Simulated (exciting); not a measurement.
# TaTi3 (Pm-3m) in exciting: reference runs

Aim: a first look at TaTi3 with PBEsol, on the cell as given.

Everything below comes from runs of exciting sodium. Logs are shortened: lines on timing, memory, paths and dates and some standing lists are left out, and cuts for length are marked.

## Step 1: The crystal as given

The structure is cubic, space group Pm-3m (No. 221). Conventional cell: a = 4.133 Å, b = 4.133 Å, c = 4.133 Å, α = 90.00°, β = 90.00°, γ = 90.00°. Ta (site symmetry m-3m) has 12 Ti at 2.92 Å as nearest neighbours. Around Ti (site symmetry 4/mmm) lie 4 Ta at 2.92 Å and 8 Ti at 2.92 Å.

The cell comes from a database or a generator and needn't be the stable form of this composition.

## Step 2: Single point, PBEsol

Input file input.xml:

```xml
<input>
  <title>TaTi3</title>
  <structure speciespath="./" tshift="false">
    <crystal scale="1">
      <basevect>7.810340118289 0.000000000000 0.000000000000</basevect>
      <basevect>0.000000000000 7.810340118289 0.000000000000</basevect>
      <basevect>0.000000000000 0.000000000000 7.810340118289</basevect>
    </crystal>
    <species speciesfile="Ta.xml" rmt="2.3">
      <atom coord="0.000000000000 0.000000000000 0.000000000000"/>
    </species>
    <species speciesfile="Ti.xml" rmt="2">
      <atom coord="0.500000000000 0.500000000000 0.000000000000"/>
      <atom coord="0.500000000000 0.000000000000 0.500000000000"/>
      <atom coord="0.000000000000 0.500000000000 0.500000000000"/>
    </species>
  </structure>
  <groundstate do="fromscratch" ngridk="7 7 7" rgkmax="9" gmaxvr="14" lmaxapw="10" lmaxmat="10" lmaxvr="8" xctype="GGA_PBE_SOL" stype="Fermi Dirac" swidth="0.00183747" nempty="30" ValenceRelativity="iora*" epsengy="1e-05" epspot="1e-05" maxscl="60" tforce="true" outputlevel="normal"/>
</input>
```

Potentials or basis: all-electron LAPW+lo, shipped species files, valence relativity iora*.

Run with:

```
$ OMP_NUM_THREADS=1 exciting_smp
```

INFO.OUT:

```text
================================================================================
EXCITING SODIUM started
[... 10 lines left out ...]

 Lattice vectors (cartesian) :
      7.8103401183      0.0000000000      0.0000000000
      0.0000000000      7.8103401183      0.0000000000
      0.0000000000      0.0000000000      7.8103401183

 Reciprocal lattice vectors (cartesian) :
      0.8044701270      0.0000000000      0.0000000000
      0.0000000000      0.8044701270      0.0000000000
      0.0000000000      0.0000000000      0.8044701270

 Unit cell volume                           :     476.4417813779
 Brillouin zone volume                      :       0.5206306901

 Species :    1 (Ta)
     parameters loaded from                 :    Ta.xml
     name                                   :    tantalum
     nuclear charge                         :     -73.00000000
     electronic charge                      :      73.00000000
     atomic mass                            :  329847.84330000
     muffin-tin radius                      :       2.30000000
     # of radial points in muffin-tin       :     450

     atomic positions (lattice) :
       1 :   0.00000000  0.00000000  0.00000000

 Species :    2 (Ti)
     parameters loaded from                 :    Ti.xml
     name                                   :    titanium
     nuclear charge                         :     -22.00000000
     electronic charge                      :      22.00000000
     atomic mass                            :   87256.20311000
     muffin-tin radius                      :       2.00000000
     # of radial points in muffin-tin       :     350

     atomic positions (lattice) :
       1 :   0.50000000  0.50000000  0.00000000
       2 :   0.50000000  0.00000000  0.50000000
       3 :   0.00000000  0.50000000  0.50000000

 Total number of atoms per unit cell        :       4

 Spin treatment                             :    spin-unpolarised

 Number of Bravais lattice symmetries       :      48
 Number of crystal symmetries               :      48

 k-point grid                               :       7    7    7
 Total number of k-points                   :      20
 k-point set is reduced with crystal symmetries

 R^MT_min * |G+k|_max (rgkmax)              :       9.00000000
[... 20 lines left out ...]

 Maximum Hamiltonian size                   :     808
 Maximum number of plane-waves              :     742
 Total number of local-orbitals             :      66

 Exchange-correlation type                  :      22
     PBEsol, Phys. Rev. Lett. 100, 136406 (2008)
     Generalised gradient approximation (GGA)

[... 20 lines left out ...]
+ SCF iteration number :    1                                                  +
++++++++++++++++++++++++++++++++++++++++++++++++++++++++++++++++++++++++++++++++
 Total energy                               :    -18154.60116485
 _______________________________________________________________
 Fermi energy                               :         0.38021115
 Kinetic energy                             :     20133.33370195
 Coulomb energy                             :    -37852.03451453
 Exchange energy                            :      -427.67022572
 Correlation energy                         :        -8.23012654
[... 476 lines left out ...]
 RMS change in effective potential (target) :  0.382340E-08  ( 0.100000E-04)
 Absolute change in total energy   (target) :  0.738437E-07  ( 0.100000E-04)
 Charge distance                   (target) :  0.168313E-08  ( 0.100000E-04)
 Abs. change in max-nonIBS-force   (target) :   0.00000      ( 0.500000E-04)

++++++++++++++++++++++++++++++++++++++++++++++++++++++++++++++++++++++++++++++++
| Convergency criteria checked for the last 2 iterations                       +
| Convergence targets achieved. Performing final SCF iteration                 +
++++++++++++++++++++++++++++++++++++++++++++++++++++++++++++++++++++++++++++++++
 Total energy                               :    -18180.07618478
 _______________________________________________________________
 Fermi energy                               :         0.37538118
 Kinetic energy                             :     20117.33194547
 Coulomb energy                             :    -37860.87270162
 Exchange energy                            :      -428.30134927
 Correlation energy                         :        -8.23407936

 DOS at Fermi energy (states/Ha/cell)       :       181.95853857

 Electron charges :
     core                                   :        76.00000000
     core leakage                           :         0.00000918
     valence                                :        63.00000000
     interstitial                           :        10.32623351
     charge in muffin-tin spheres :
                  atom     1    Ta          :        70.16690190
                  atom     2    Ti          :        19.50228820
                  atom     3    Ti          :        19.50228820
                  atom     4    Ti          :        19.50228820
     total charge in muffin-tins            :       128.67376649
     total charge                           :       139.00000000

++++++++++++++++++++++++++++++++++++++++++++++++++++++++++++++++++++++++++++++++
+ Self-consistent loop stopped                                                 +
++++++++++++++++++++++++++++++++++++++++++++++++++++++++++++++++++++++++++++++++
 STATE.OUT is written

--------------------------------------------------------------------------------
- Writing atomic positions and forces                                          -
--------------------------------------------------------------------------------

 Atomic positions (lattice) :
 atom     1  Ta  :     0.00000000    0.00000000    0.00000000
 atom     2  Ti  :     0.50000000    0.50000000    0.00000000
 atom     3  Ti  :     0.50000000    0.00000000    0.50000000
 atom     4  Ti  :     0.00000000    0.50000000    0.50000000

 Total atomic forces including IBS (cartesian) :
 atom     1  Ta  :    -0.00000000    0.00000000    0.00000000
 atom     2  Ti  :     0.00000000    0.00000000    0.00000000
 atom     3  Ti  :    -0.00000000    0.00000000   -0.00000000
 atom     4  Ti  :     0.00000000   -0.00000000    0.00000000

 Atomic force components including IBS (cartesian) :
 atom     1  Ta  :    -0.00000000    0.00000000   -0.00000000   HF force
                 :    -0.00000000    0.00000000    0.00000000   core correction
                 :     0.00000000   -0.00000000    0.00000000   IBS correction
 atom     2  Ti  :    -0.00000000    0.00000000   -0.00000000   HF force
                 :     0.00000000   -0.00000000    0.00000000   core correction
                 :    -0.00000000    0.00000000   -0.00000000   IBS correction
 atom     3  Ti  :     0.00000000   -0.00000000   -0.00000000   HF force
                 :     0.00000000   -0.00000000    0.00000000   core correction
                 :    -0.00000000    0.00000000    0.00000000   IBS correction
 atom     4  Ti  :     0.00000000    0.00000000    0.00000000   HF force
                 :    -0.00000000   -0.00000000    0.00000000   core correction
                 :    -0.00000000   -0.00000000   -0.00000000   IBS correction

********************************************************************************
[... 7 lines left out ...]
| EXCITING SODIUM stopped                                                      =
================================================================================
```

WARNINGS.OUT:

```text
Inversion symmetry is present. Consider using input%groundstate%solver%type = "inversionsymmetry"
```

It took 7.6 min on 1 thread of Arm Neoverse V2, shared host; peak memory 0.21 GiB.

Results:

* Free energy: -494705.1301 eV
* Band gap on the k mesh: none (metal or under the smearing width)
* All electrons inside the program's atomic spheres: Ta 70.17; Ti 19.50 (radii Ta 2.3, Ti 2.0 bohr)

Caveat: the log's total energy holds no entropy term; the free energy is that total less TS from the occupations. The run has no spin-orbit coupling, so splittings on Ta are missing.
